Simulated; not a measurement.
# Br: structure types compared, part 4 of 4

Aim: relax 3 candidate structures of Br by the same steps and rank them by energy.

DFT PBE, scalar-relativistic, plane waves, PAW.

**10. Full relaxation (candidate C)**

The input, input.yaml:

```yaml
crystal:
  lattice:
    - [2.1766604155, 1.2566954768, 1.817250994]
    - [-2.1766604155, 1.2566954768, 1.817250994]
    - [0.0, -2.5133909537, 1.817250994]
  atoms:
    - { symbol: Br, position: [0.5, 0.5, 0.5] }
basis:
  ecutwfc: 420
kpoints:
  mp_grid: { grid: [18, 18, 18] }
hamiltonian:
  xc: pbe
scf:
  occupations: { method: gaussian, width: 0.1 }
output:
  forces: true
  stress: true
  eigenvalues: true
relax:
  adjacent_minimum: "off"
  f_tol: 0.01
  max_steps: 80
  cell: { stress_tol: 0.05 }
```

What it wrote:

```text
Warning: RAYON_NUM_THREADS=1 ignored (pool sized by the plan → 1); use --threads N
Engine: dft, x86_64-unknown-linux-gnu
Pseudopotentials: kind: paw
Pseudopotential: Br, paw, valence charge 7, recommended cutoff 420 eV (normal), Br.paw
Functional definition: PBE
  parameter kappa = 0.804
  parameter beta = 0.06672455060314922
  exchange = pbe_x(kappa = kappa, mu = beta*pi^2/3)
  correlation = pbe_c(beta = beta)
Crystal: 1 atoms, lattice volume = 29.825 Å³
Basis set: ecut = 420 eV, 595 PW (Γ), exchange–correlation on 48×48×48 points (8 copies of the dense FFT grid, shifted against one another)
Bands: 8, of which v1, the nominal top of the filled ones, is band 4 counted from 1 (3 counted from 0)
Symmetry: 12 space group operations
Space group: R-3m (ITA 166), of the structure as read, at distance tolerance 3.1e-5 Å
k-points: 580 of 5832
Non-local potential: Br, projectors of the file, l = 0: 2, l = 1: 2, l = 2: 2
PAW form: soft (Blöchl's): semilocal exchange-correlation on the pseudo side does not see the compensation charge
PAW one-centre angular grid: Br, 110 points (default); XC on 64 Gauss nodes
Initial density: superposition of atomic densities (neutral atoms: chi_scale 0, normalization atom), corrected by the library's trained network
Initial wavefunctions: pseudopotential atomic-orbital guess
Functional: x = pbe(κ = 0.804, μ = 0.2195149727645171), c = pbe(β = 0.06672455060314922)
SCF iter   1: F=—  HF=-2782.749032 eV  |F-HF|=—  |Δ(HF+E_count)|=         —  Δρ=5.74e-4  dr2=5.73e-5  ethr=1.77e-3  ⟨swp⟩=8.1  Hψ=41527  notcnv=0
preconditioner: auto → LDOS  [metal: Δε(μ)=0.005 eV  Ē_g=15.790 eV  σ=0.100 eV  W_gap=0.03  n_scr=6 (ndim 8)  ℏωp=18.0 eV  f_vac=0.012  D(μ)=1.23/eV (n_scr^D=6)  β→1.0]
SCF iter   2: F=—  HF=-2782.749326 eV  |F-HF|=—  |Δ(HF+E_count)|=   2.94e-4  Δρ=1.67e-4  dr2=8.00e-6  ethr=8.19e-7  ⟨swp⟩=3.1  Hψ=12808  notcnv=0
SCF iter   3: F=—  HF=-2782.749328 eV  |F-HF|=—  |Δ(HF+E_count)|=   1.26e-6  Δρ=3.80e-5  dr2=1.94e-7  ethr=1.14e-7  ⟨swp⟩=2.2  Hψ=6416  notcnv=0
iter 4 did not close the SCF: its close was put off for the readings that it lacked (scf_convergence_deferred on its scf_iter line)
SCF iter   4: F=-2782.749328 eV  HF=-2782.749328 eV  |F-HF|=2.24e-8  |Δ(HF+E_count)|=   3.82e-7  Δρ=8.35e-6  dr2=1.13e-8  ethr=2.78e-9  ⟨swp⟩=2.1  Hψ=6543  notcnv=0
iter 5 did not close the SCF: its close was put off for the readings that it lacked (scf_convergence_deferred on its scf_iter line)
SCF iter   5: F=-2782.749328 eV  HF=-2782.749328 eV  |F-HF|=1.36e-9  |Δ(HF+E_count)|=   2.47e-8  Δρ=1.73e-6  dr2=5.30e-10  ethr=1.62e-10  ⟨swp⟩=2.1  Hψ=6497  notcnv=0
SCF iter   6: F=-2782.749328 eV  HF=-2782.749328 eV  |F-HF|=3.05e-11  |Δ(HF+E_count)|=   1.53e-9  Δρ=3.13e-7  dr2=3.64e-11  ethr=7.57e-12  ⟨swp⟩=2.1  Hψ=17903  notcnv=0
SCF 1 converged in 6 iterations: F = -2782.749328 eV  dr2 = 3.64e-11
relax step   1: F+E_penalty+E_count = -2782.74932795 eV  Δ(F+E_penalty+E_count) = +0.000e0 eV  max|allowed force component| = 0.000e0 eV/Å  Δτ_max = 0.0000 Å  P = -0.084 GPa  Ω = 29.825 Å³  (6 SCF iters, dr2 threshold 1.00e-7 eV, accepted)
Crystal: 1 atoms, lattice volume = 29.762 Å³
Initial density: handed on by an earlier stage of this run
Initial wavefunctions: those handed on with the density
iter 1 solved again at ethr=6.82e-9 eV; its pass at ethr=3.10e-3 eV (dr2=4.77e-7 eV) is discarded
SCF iter   1: F=—  HF=-2782.749415 eV  |F-HF|=—  |Δ(HF+E_count)|=         —  Δρ=1.29e-4  dr2=3.17e-6  ethr=6.82e-9  ⟨swp⟩=4.4  Hψ=47373  notcnv=0
eigensolver tolerance schedule calibrated: the retry pair's looser diagonalisation under-reported the residual by θ = 0.85 (0.15/decade); ethr = c·dr2/N_el runs at the constant in force after the calibration composes with the one it found (an armed cap, an earlier calibration), c = 4.4e-2
preconditioner: auto → LDOS  [metal: Δε(μ)=0.006 eV  Ē_g=15.802 eV  σ=0.100 eV  W_gap=0.03  n_scr=6 (ndim 8)  ℏωp=18.0 eV  f_vac=0.013  D(μ)=1.23/eV (n_scr^D=6)  β→1.0]
SCF iter   2: F=—  HF=-2782.749417 eV  |F-HF|=—  |Δ(HF+E_count)|=   1.32e-6  Δρ=5.20e-5  dr2=4.93e-7  ethr=6.82e-9  ⟨swp⟩=2.0  Hψ=6722  notcnv=0
SCF iter   3: F=-2782.749417 eV  HF=-2782.749417 eV  |F-HF|=2.80e-9  |Δ(HF+E_count)|=   1.31e-7  Δρ=3.35e-6  dr2=3.57e-9  ethr=6.34e-10  ⟨swp⟩=6.9  Hψ=25813  notcnv=0
SCF 2 converged in 3 iterations: F = -2782.749417 eV  dr2 = 3.57e-9
relax step   2: F+E_penalty+E_count = -2782.74941654 eV  Δ(F+E_penalty+E_count) = -8.858e-5 eV  max|allowed force component| = 0.000e0 eV/Å  Δτ_max = 0.0000 Å  P = -0.020 GPa  Ω = 29.762 Å³  energy of the carried Pulay correction = +3.686e-6 eV  (3 SCF iters, dr2 threshold 1.00e-7 eV, accepted)
Crystal: 1 atoms, lattice volume = 29.679 Å³
Basis set: ecut = 420 eV, 589 PW (Γ), exchange–correlation on 48×48×48 points (8 copies of the dense FFT grid, shifted against one another)
iter 1 solved again at ethr=3.64e-8 eV; its pass at ethr=3.10e-3 eV (dr2=2.55e-6 eV) is discarded
SCF iter   1: F=—  HF=-2782.749563 eV  |F-HF|=—  |Δ(HF+E_count)|=         —  Δρ=4.30e-4  dr2=3.34e-5  ethr=3.64e-8  ⟨swp⟩=4.2  Hψ=48410  notcnv=0
eigensolver tolerance schedule calibrated: the retry pair's looser diagonalisation under-reported the residual by θ = 0.92 (0.19/decade); ethr = c·dr2/N_el runs at the constant in force after the calibration composes with the one it found (an armed cap, an earlier calibration), c = 2.8e-2
preconditioner: auto → LDOS  [metal: Δε(μ)=0.022 eV  Ē_g=15.813 eV  σ=0.100 eV  W_gap=0.12  n_scr=6 (ndim 8)  ℏωp=18.0 eV  f_vac=0.013  D(μ)=1.22/eV (n_scr^D=6)  β→1.0]
SCF iter   2: F=—  HF=-2782.749556 eV  |F-HF|=—  |Δ(HF+E_count)|=   6.79e-6  Δρ=1.76e-4  dr2=5.68e-6  ethr=3.64e-8  ⟨swp⟩=2.8  Hψ=7986  notcnv=0
SCF iter   3: F=-2782.749555 eV  HF=-2782.749555 eV  |F-HF|=1.49e-8  |Δ(HF+E_count)|=   1.73e-6  Δρ=6.85e-6  dr2=1.19e-8  ethr=1.53e-10  ⟨swp⟩=5.8  Hψ=29676  notcnv=0
SCF 3 converged in 3 iterations: F = -2782.749555 eV  dr2 = 1.19e-8
relax step   3: F+E_penalty+E_count = -2782.74955468 eV  Δ(F+E_penalty+E_count) = -1.381e-4 eV  max|allowed force component| = 0.000e0 eV/Å  Δτ_max = 0.0000 Å  P = +0.067 GPa  Ω = 29.679 Å³  energy of the carried Pulay correction = +8.510e-6 eV  (3 SCF iters, dr2 threshold 3.77e-8 eV, accepted)
Crystal: 1 atoms, lattice volume = 29.745 Å³
Basis set: ecut = 420 eV, 587 PW (Γ), exchange–correlation on 48×48×48 points (8 copies of the dense FFT grid, shifted against one another)
iter 1 solved again at ethr=1.09e-8 eV; its pass at ethr=3.10e-3 eV (dr2=7.62e-7 eV) is discarded
SCF iter   1: F=—  HF=-2782.749598 eV  |F-HF|=—  |Δ(HF+E_count)|=         —  Δρ=2.25e-4  dr2=9.18e-6  ethr=1.09e-8  ⟨swp⟩=4.2  Hψ=47407  notcnv=0
eigensolver tolerance schedule calibrated: the retry pair's looser diagonalisation under-reported the residual by θ = 0.92 (0.17/decade); ethr = c·dr2/N_el runs at the constant in force after the calibration composes with the one it found (an armed cap, an earlier calibration), c = 3.5e-2
preconditioner: auto → LDOS  [metal: Δε(μ)=0.029 eV  Ē_g=15.803 eV  σ=0.100 eV  W_gap=0.16  n_scr=6 (ndim 8)  ℏωp=18.0 eV  f_vac=0.013  D(μ)=1.22/eV (n_scr^D=6)  β→1.0]
SCF iter   2: F=—  HF=-2782.749598 eV  |F-HF|=—  |Δ(HF+E_count)|=   3.08e-7  Δρ=9.21e-5  dr2=1.56e-6  ethr=1.09e-8  ⟨swp⟩=2.7  Hψ=7859  notcnv=0
SCF iter   3: F=-2782.749597 eV  HF=-2782.749597 eV  |F-HF|=4.39e-9  |Δ(HF+E_count)|=   4.73e-7  Δρ=3.53e-6  dr2=3.07e-9  ethr=1.02e-10  ⟨swp⟩=5.6  Hψ=28063  notcnv=0
SCF 4 converged in 3 iterations: F = -2782.749597 eV  dr2 = 3.07e-9
relax step   4: F+E_penalty+E_count = -2782.74959739 eV  Δ(F+E_penalty+E_count) = -4.271e-5 eV  max|allowed force component| = 0.000e0 eV/Å  Δτ_max = 0.0000 Å  P = +0.002 GPa  Ω = 29.745 Å³  energy of the carried Pulay correction = +4.793e-6 eV  (3 SCF iters, dr2 threshold 2.01e-8 eV, accepted)
Crystal: 1 atoms, lattice volume = 29.748 Å³
iter 1 solved again at ethr=2.98e-9 eV; its pass at ethr=3.10e-3 eV (dr2=2.09e-7 eV) is discarded
SCF iter   1: F=—  HF=-2782.749602 eV  |F-HF|=—  |Δ(HF+E_count)|=         —  Δρ=1.32e-4  dr2=3.16e-6  ethr=2.98e-9  ⟨swp⟩=4.2  Hψ=47470  notcnv=0
eigensolver tolerance schedule calibrated: the retry pair's looser diagonalisation under-reported the residual by θ = 0.93 (0.16/decade); ethr = c·dr2/N_el runs at the constant in force after the calibration composes with the one it found (an armed cap, an earlier calibration), c = 4.2e-2
preconditioner: auto → LDOS  [metal: Δε(μ)=0.033 eV  Ē_g=15.803 eV  σ=0.100 eV  W_gap=0.18  n_scr=6 (ndim 8)  ℏωp=18.0 eV  f_vac=0.012  D(μ)=1.22/eV (n_scr^D=6)  β→1.0]
SCF iter   2: F=—  HF=-2782.749603 eV  |F-HF|=—  |Δ(HF+E_count)|=   1.26e-6  Δρ=5.43e-5  dr2=5.43e-7  ethr=2.98e-9  ⟨swp⟩=3.0  Hψ=8228  notcnv=0
SCF iter   3: F=—  HF=-2782.749603 eV  |F-HF|=—  |Δ(HF+E_count)|=   1.67e-7  Δρ=1.78e-6  dr2=6.19e-10  ethr=2.98e-9  ⟨swp⟩=2.7  Hψ=6629  notcnv=0
SCF iter   4: F=-2782.749603 eV  HF=-2782.749603 eV  |F-HF|=1.23e-11  |Δ(HF+E_count)|=   1.57e-9  Δρ=1.80e-7  dr2=5.32e-12  ethr=1.00e-12  ⟨swp⟩=8.1  Hψ=25340  notcnv=0
SCF 5 converged in 4 iterations: F = -2782.749603 eV  dr2 = 5.32e-12
relax step   5: F+E_penalty+E_count = -2782.74960265 eV  Δ(F+E_penalty+E_count) = -5.261e-6 eV  max|allowed force component| = 0.000e0 eV/Å  Δτ_max = 0.0000 Å  P = -0.001 GPa  Ω = 29.748 Å³  energy of the carried Pulay correction = +4.655e-6 eV  (4 SCF iters, accepted)
Initial wavefunctions: pseudopotential atomic-orbital guess (no wavefunctions were taken with the density)
iter 1 solved again at ethr=1.01e-6 eV; its pass at ethr=3.10e-3 eV (dr2=7.05e-5 eV) is discarded
SCF iter   1: F=—  HF=-2782.749595 eV  |F-HF|=—  |Δ(HF+E_count)|=         —  Δρ=7.91e-6  dr2=2.04e-9  ethr=1.01e-6  ⟨swp⟩=3.1  Hψ=55135  notcnv=0
eigensolver tolerance schedule: the retry pair's looser diagonalisation over-reported the residual by 34567.60 of it (diagonalisation noise at an unbounded share of the residual, at the tolerance the schedule requests for it); recorded, not acted on — ethr = c·dr2/N_el stays at c = 1.0e-1
SCF iter   2: F=—  HF=-2782.749597 eV  |F-HF|=—  |Δ(HF+E_count)|=   1.97e-6  Δρ=9.05e-7  dr2=1.38e-10  ethr=2.92e-11  ⟨swp⟩=3.8  Hψ=9519  notcnv=0
SCF iter   3: F=-2782.749597 eV  HF=-2782.749597 eV  |F-HF|=1.82e-12  |Δ(HF+E_count)|=  2.55e-11  Δρ=2.07e-7  dr2=6.44e-12  ethr=1.00e-12  ⟨swp⟩=8.8  Hψ=28142  notcnv=0
SCF 6 converged in 3 iterations: F = -2782.749597 eV  dr2 = 6.44e-12
relax step   6: F+E_penalty+E_count = -2782.74959652 eV  Δ(F+E_penalty+E_count) = +6.129e-6 eV  max|allowed force component| = 0.000e0 eV/Å  Δτ_max = 0.0000 Å  P = -0.001 GPa  Ω = 29.748 Å³  stress off target by 9.81e-4 GPa  SCF on the basis re-selected at this cell (its energy is not comparable with the rows above)  (3 SCF iters)
basis re-selected at this cell: Δ(F+E_penalty+E_count) = +6.129e-6 eV, ΔP = +0.000 GPa vs the last step (what re-selecting the basis moved, of the pressure what is left beyond the Pulay correction that the steps carried, after the strain that the cell walked since its last selection, with what the two solves' SCF thresholds leave and, on support functions, any second-order correction that the steps lacked; it is no measure of the basis error at this ecutwfc). This SCF's stress stands 9.81e-4 GPa from its target on what of the cell is left free (relax.cell.stress_tol is 5.00e-2 GPa) and its largest allowed force component is 0.00e0 eV/Å (relax.f_tol is 1.00e-2 eV/Å): within both
SCF converged after 3 iterations
Free energy (F): -2782.749597 eV
Harris-Foulkes:  -2782.749597 eV  (|F-HF|=1.82e-12)
Internal energy: -2782.743480 eV  (E = F + TS)
E sigma→0 (E₀):  -2782.746538 eV
Entropy (-TS):   -0.006117 eV (-6.117 meV/atom)
Fermi energy:    3.228156 eV
--- Per-component energies (eV) ---
  E_band       = -17.927345
  E_kinetic    = 130.888337
  E_local      = -196.745155  (includes V_loc(G=0)·N_el)
  E_nonlocal   = 70.142257
  E_hartree    = 45.274750
  E_xc         = -262.212017
  E_vxc        = -100.731114  (∫ρ·V_xc dr)
  E_paw        = -2247.041255  (= ΣΔE_a)
  E_vpaw       = -12.031173  (= ΣTr[D̂ρ^β])
  E_aug_tail   = 0.000000  (compensation charges beyond the density's cutoff)
  E_ewald      = -323.050395
  E_smearing   = -0.006117  (= −TS)
  E_closure    = 0.000000  (closes the sum)
  Σ components = -2782.749597   (vs F -2782.749597, Δ=0.00e0)
--- Forces (eV/Å), atoms counted from 1 ---
  atom   1  Br    -0.00000000    -0.00000000     0.00000000
  max |Σ_I F_I| component: 2.52e-29 eV/Å
--- Stress (GPa, compression-positive) ---
       -0.000981      -0.000000       0.000000
       -0.000000      -0.000981      -0.000000
        0.000000      -0.000000       0.000021
  P = ⅓ Tr σ = -0.0006 GPa (-0.006 kbar)
--- Band table (eV; the first three rows and the last of 580) ---
  k-point 0: bands = ["-12.3696", "3.1008", "3.1011", "3.1011", "9.6952", "12.1800", "12.1800", "23.0846"]
  k-point 1: bands = ["-12.3469", "2.8705", "3.1180", "3.1183", "9.8362", "12.2143", "12.3914", "22.3628"]
  k-point 2: bands = ["-12.2803", "2.2774", "3.1680", "3.1683", "10.1592", "12.3158", "13.0156", "21.2761"]
  k-point 579: bands = ["-9.8438", "0.2853", "0.2853", "0.2860", "10.8701", "10.8701", "10.8714", "14.9141"]
--- Relaxed structure (5 steps of the walk, 5 accepted, 1 SCFs on fresh bases) ---
  F+E_penalty+E_count = -2782.74959652 eV   max|allowed force component| = 0.000e0 eV/Å   (the final SCF, on the basis selected at the relaxed cell)
  cell:  # Å, volume = 29.7480 Å³
    - [2.191065259926932, 1.265012117614446, 1.7887769618740876]
    - [-2.191065259926932, 1.265012117614446, 1.7887769618740876]
    - [-1.8111869735645653e-34, -2.5300242352781086, 1.788776961839282]
  atoms:
    - { symbol: Br, position: [0.5000000000000001, 0.5000000000000001, 0.5000000000000001] }
```

Wall time 52 s (1 thread of an x86-64 CPU, shared host); peak memory 0.51 GiB.

Relaxation path:

| step | energy from step 1 (eV/cell) | largest force component (eV/Å) | pressure (GPa) | volume (Å³) |
| --- | --- | --- | --- | --- |
| 1 | 0.0000 | 0.0000 | -0.08 | 29.83 |
| 2 | -0.0001 | 0.0000 | -0.02 | 29.76 |
| 3 | -0.0002 | 0.0000 | 0.07 | 29.68 |
| 4 | -0.0003 | 0.0000 | 0.00 | 29.74 |
| 5 | -0.0003 | 0.0000 | 0.00 | 29.75 |
| 6 | -0.0003 | 0.0000 | 0.00 | 29.75 |

Step 1 is the start. Step 6 repeats the geometry before it on a plane-wave basis chosen anew for that cell, so its energy need not be comparable with the rows above.

Lengths and angles in the start's conventional setting:

|  | before | after | change |
| --- | --- | --- | --- |
| a (Å) | 4.353 | 4.382 | +0.7 % |
| b (Å) | 4.353 | 4.382 | +0.7 % |
| c (Å) | 5.452 | 5.366 | -1.6 % |
| volume (Å³/atom) | 29.83 | 29.75 | -0.3 % |
| shortest distance (Å) | 3.102 | 3.099 | -0.1 % |
| space group (0.01 Å) | R-3m | Pm-3m | changed |

**11. What came out**

What follows sums up all 4 parts. Changes of volume or cell count from the first structure of part 1.

Rows marked E are candidates relaxed earlier by the same steps.

```
candidate                                               start  space group at the end  atoms  volume (Å³/atom)  energy above the lowest (meV/atom)  gap on the mesh (eV)
       E1  structure reported for this formula (Cmce, No. 64)                    Cmce      4             40.05                                 0.0                  1.38
        C              grey arsenic (A7) type (R-3m, No. 166)                   Pm-3m      1             29.75                               434.8                  0.00
```

The lowest is E1, in Cmce; C follows 435 meV/atom higher. The ranking holds among these candidates alone. Candidate C ended in another space group than at the start: R-3m to Pm-3m. Candidate A, B gave no relaxed structure. Spin polarisation is off in the runs that give these values; a magnetic solution could lie lower.

These are semilocal Kohn-Sham gaps, which aren't the measured quantity. Such gaps usually fall short of the measured ones.
